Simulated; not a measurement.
**HfC: response to strain**

Aim: deform HfC (equal xx and yy strain of +1 %) and compute stress, forces and field gradients with LAPW, PAW and all-electron datasets made for the crystal.

Method: DFT LDA, scalar-relativistic.

## (1) Starting point

Symmetry: Fm-3m, No. 225, cubic system. Conventional cell: a = 4.650 Å, b = 4.650 Å, c = 4.650 Å, α = 90.00°, β = 90.00°, γ = 90.00°. Around Hf (site symmetry m-3m) lie 6 C at 2.33 Å. C (site symmetry m-3m) is surrounded by 6 Hf at 2.33 Å.

As a file:

```
CELL_PARAMETERS angstrom
0.00000 2.32500 2.32500
2.32500 0.00000 2.32500
2.32500 2.32500 0.00000
ATOMIC_POSITIONS crystal
Hf 0.50000 0.50000 0.50000
C 0.00000 0.00000 0.00000
```

Atoms are numbered in the order of the input: Hf1, C2.

## (2) After the deformation

Space group Fm-3m before, I4/mmm after.

## (3) Full-potential LAPW

input.yaml

```yaml
crystal:
  lattice:
    - [0.0, 2.34825, 2.325]
    - [2.34825, 0.0, 2.325]
    - [2.34825, 2.34825, 0.0]
  atoms:
    - { symbol: Hf, position: [0.5, 0.5, 0.5] }
    - { symbol: C, position: [0.0, 0.0, 0.0] }
kpoints:
  mp_grid: { grid: [12, 12, 12] }
  band_path:
    path:
      - [0.0, 0.0, 0.0]
      - [0.0, 0.5, 0.5]
      - [0.25, 0.75, 0.5]
      - [0.0, 0.5, 0.0]
      - [0.0, 0.0, 0.0]
      - [0.5, 0.5, 0.0]
      - [0.3775125, 0.6224875, 0.0]
      - [-0.3775125, 0.3775125, 0.0]
      - [0.0, 0.0, 0.0]
    npoints: 5
scf:
  occupations: { method: fermi_dirac, width: 0.05 }
hamiltonian:
  xc: lda
  pseudopotentials: { kind: all_electron, lapw: { basis_error: 0.00025 } }
output:
  forces: true
  stress: true
  eigenvalues: true
```

Run with:

```bash
dft run input.yaml --threads 1 --pin off --max-ram 3072MiB --backend cpu --events-out ev --progress --plain --runs-dir out
```

Output, shortened:

```text
LAPW: plane waves up to 9.636 Å⁻¹, error target 2.5e-4 eV per atom; small_component_spin mean_spin; C in spheres of 0.963 Å, 6 of its electrons in bands, Dirac shells []; Hf in spheres of 1.362 Å, 42 of its electrons in bands, Dirac shells []
[...]
Pseudopotentials: kind: all_electron
Pseudopotential: Hf, LAPW, valence charge 42, Koelling and Harmon's equation, gaussian nucleus
Pseudopotential: C, LAPW, valence charge 6, Koelling and Harmon's equation, gaussian nucleus
Functional definition: SPW92
[...]
Crystal: 2 atoms, lattice volume = 25.641 Å³
Basis set: ecut = 353.76189238038626 eV, 379 PW (Γ), exchange–correlation at level 2
Bands: 29, of which v1, the nominal top of the filled ones, is band 24 counted from 1 (23 counted from 0)
Symmetry: 16 space group operations
Space group: I4/mmm (ITA 139), of the structure as read, at distance tolerance 2.9e-5 Å
k-points: 163 of 1728
[...]
SCF iter   1: F=—  HF=-411038.836557 eV  |F-HF|=—  |Δ(HF+E_count)|=         —  Δρ=1.28e-1  dr2=6.01e0  ethr=1.25e-2  ⟨swp⟩=2.0  Hψ=28249  notcnv=0
[...]
the basis was enlarged: its passes take 379.8 KiB over the memory plan, 1 of 1 planned eigensolver slots
[...]
SCF iter   8: F=-411036.807449 eV  HF=-411036.807449 eV  |F-HF|=2.85e-9  |Δ(HF+E_count)|=   2.08e-7  Δρ=4.07e-6  dr2=2.49e-9  ethr=1.33e-10  ⟨swp⟩=3.0  Hψ=14921  notcnv=0
[...]
NSCF: frozen V_eff on 41 k-points
SCF converged after 8 iterations
Free energy (F): -411036.807449 eV
[...]
E sigma→0 (E₀):  -411036.806284 eV
Entropy (-TS):   -0.002331 eV (-1.166 meV/atom)
Fermi energy:    19.720676 eV
[...]
--- Forces (eV/Å), atoms counted from 1 ---
  atom   1  Hf    -0.00000000     0.00000000     0.00000000
  atom   2  C     -0.00000000     0.00000000     0.00000000
[...]
--- Stress (GPa, compression-positive) ---
      -16.956825       0.000000      -0.000000
        0.000000     -16.956825      -0.000000
       -0.000000      -0.000000     -13.531528
  P = ⅓ Tr σ = -15.8151 GPa (-158.151 kbar)
--- Band table (eV; the first three rows and the last of 163) ---
[...]
```

Wall time 33 s (1 thread of Intel Xeon Platinum 8488C (Sapphire Rapids), shared host); peak memory 0.72 GiB.

This run gives: pressure -15.82 GPa; no gap.

## (4) Frozen-core PAW

input.yaml

```yaml
crystal:
  lattice:
    - [0.0, 2.34825, 2.325]
    - [2.34825, 0.0, 2.325]
    - [2.34825, 2.34825, 0.0]
  atoms:
    - { symbol: Hf, position: [0.5, 0.5, 0.5] }
    - { symbol: C, position: [0.0, 0.0, 0.0] }
kpoints:
  mp_grid: { grid: [12, 12, 12] }
scf:
  occupations: { method: fermi_dirac, width: 0.05 }
hamiltonian:
  xc: lda
  pseudopotentials: { kind: paw }
output:
  forces: true
  stress: true
  eigenvalues: true
  efg: { contact_densities: true }
```

Run with:

```bash
dft run input.yaml --threads 1 --pin off --max-ram 3072MiB --backend cpu --events-out ev --progress --plain --runs-dir out
```

Output, shortened:

```text
Hf: output.efg is read without spin–orbit coupling, which moves field gradients at and beside such atoms by some per cent and up to a factor of two; PAW files take it under magnetization.noncollinear and magnetization.spin_orbit
[...]
Pseudopotentials: kind: paw
Pseudopotential: Hf, paw, valence charge 26, recommended cutoff 420 eV (normal)
Pseudopotential: C, paw, valence charge 4, recommended cutoff 420 eV (normal)
[... 1 set-up line as earlier in the session ...]
[...]
Crystal: 2 atoms, lattice volume = 25.641 Å³
Basis set: ecut = 420 eV, 531 PW (Γ)
Bands: 19, of which v1, the nominal top of the filled ones, is band 15 counted from 1 (14 counted from 0)
[... 2 set-up lines as earlier in the session ...]
k-points: 163 of 1728
[...]
  atom   1  Hf     0.00000000    -0.00000000     0.00000000
  atom   2  C      0.00000000     0.00000000     0.00000000
[...]
--- Stress (GPa, compression-positive) ---
      -17.030715       0.000000      -0.000000
        0.000000     -17.030715      -0.000000
       -0.000000      -0.000000     -13.605540
  P = ⅓ Tr σ = -15.8890 GPa (-158.890 kbar)
--- PAW observables at the nuclei: V_zz in 10²¹ V/m², potentials from the cell's mean, atoms counted from 1 ---
  atom   1  Hf V_zz =    -3.774716   η = 0.0000   by run symmetry: allowed
            electrostatic potential = -14184.288401 V   contact ρ = 7500161.783875 e/Å³
  atom   2  C  V_zz =    -0.141896   η = 0.0000   by run symmetry: allowed
            electrostatic potential = -426.880085 V   contact ρ = 852.680779 e/Å³
--- Band table (eV; the first three rows and the last of 163) ---
  k-point 0: bands = ["-41.8301", "-10.2958", "-10.2958", "-10.2847", "7.2632", "8.1457", "8.1561", "8.1561", "8.1614", "8.2311", "8.2311", "8.2320", "20.3873", "20.3873", "20.4353", "20.5871", "20.5871", "20.6886", "22.5203"]
[...]
```

Wall time 4.3 s (1 thread of Intel Xeon Platinum 8488C (Sapphire Rapids), shared host); peak memory 0.45 GiB.

This run gives: pressure -15.89 GPa; no gap; Vzz Hf1 -3.77 (η = 0.00), C2 -0.14 (η = 0.00) (10²¹ V/m²).

## (5) Datasets made for this crystal

Changes to input.yaml since step 4:

```diff
@@ -14,3 +14,3 @@
   xc: lda
-  pseudopotentials: { kind: paw }
+  pseudopotentials: { kind: all_electron, datasets: crystal }
 output:
```

Run with:

```bash
dft run input.yaml --threads 1 --pin off --max-ram 3072MiB --backend cpu --events-out ev --progress --plain --runs-dir out
```

Output, shortened:

```text
[...]
Hf: output.efg is read without spin–orbit coupling, which moves field gradients at and beside such atoms by some per cent and up to a factor of two; PAW files take it under magnetization.noncollinear and magnetization.spin_orbit
[...]
[... 1 set-up line as earlier in the session ...]
Pseudopotential: Hf, paw, valence charge 26, recommended cutoff 400 eV (normal), Koelling and Harmon's equation, gaussian nucleus
Pseudopotential: C, paw, valence charge 4, recommended cutoff 400 eV (normal), Koelling and Harmon's equation, gaussian nucleus
[... 1 set-up line as earlier in the session ...]
[...]
Crystal: 2 atoms, lattice volume = 25.641 Å³
Basis set: ecut = 400 eV, 459 PW (Γ)
Bands: 19, of which v1, the nominal top of the filled ones, is band 15 counted from 1 (14 counted from 0)
[... 2 set-up lines as earlier in the session ...]
[...]
  atom   1  Hf     0.00000000    -0.00000000    -0.00000000
  atom   2  C      0.00000000     0.00000000     0.00000000
[...]
--- Stress (GPa, compression-positive) ---
      -16.956559       0.000000      -0.000000
        0.000000     -16.956559      -0.000000
       -0.000000      -0.000000     -13.531868
  P = ⅓ Tr σ = -15.8150 GPa (-158.150 kbar)
--- PAW observables at the nuclei: V_zz in 10²¹ V/m², potentials from the cell's mean, atoms counted from 1 ---
  atom   1  Hf V_zz =    -3.788781   η = 0.0000   by run symmetry: allowed
            electrostatic potential = -14178.370705 V   contact ρ = 7496509.471333 e/Å³
  atom   2  C  V_zz =    -0.142258   η = 0.0000   by run symmetry: allowed
            electrostatic potential = -424.859175 V   contact ρ = 852.828861 e/Å³
--- Band table (eV; the first three rows and the last of 163) ---
  k-point 0: bands = ["-41.4761", "-9.9428", "-9.9428", "-9.9323", "7.6124", "8.4999", "8.5092", "8.5092", "8.5139", "8.5847", "8.5847", "8.5855", "20.7404", "20.7404", "20.7885", "20.9338", "20.9338"]
[...]
```

Run time: 18 s. Hardware: 1 thread of Intel Xeon Platinum 8488C (Sapphire Rapids), shared host; peak memory 0.69 GiB.

Read from it: pressure -15.81 GPa; no gap; Vzz Hf1 -3.79 (η = 0.00), C2 -0.14 (η = 0.00) (10²¹ V/m²).

## (6) Stress and forces compared

Stress (GPa, compression positive):

```
          method      xx      yy      zz    yz    xz    xy
            LAPW  -16.96  -16.96  -13.53  0.00  0.00  0.00
             PAW  -17.03  -17.03  -13.61  0.00  0.00  0.00
crystal datasets  -16.96  -16.96  -13.53  0.00  0.00  0.00
```

| method | pressure (GPa) | Vzz Hf1 (10²¹ V/m²) | Vzz C2 (10²¹ V/m²) | SCF cycles, all passes |
| --- | --- | --- | --- | --- |
| LAPW | -15.82 | – | – | 8 |
| PAW | -15.89 | -3.77 | -0.14 | 6 |
| crystal datasets | -15.81 | -3.79 | -0.14 | 10 |

## (7) Results

| quantity | value |
| --- | --- |
| pressure | LAPW -15.82, PAW -15.89, crystal datasets -15.81 GPa |
| largest shear or deviatoric stress (LAPW) | 2.28 GPa |

What this shows: The largest part of the stress beyond the pressure is 2.28 GPa in size, in the zz component; the atoms are carried along and not relaxed. No run of the undeformed cell stands beside it, so the pressure holds what the given cell had before the change. PAW: stress within 0.07 GPa of LAPW. Crystal datasets: stress within 0.01 GPa of LAPW. Spin-orbit coupling is left out, though the cell holds Hf; in elements this heavy it can shift bands and gaps by tenths of an eV.
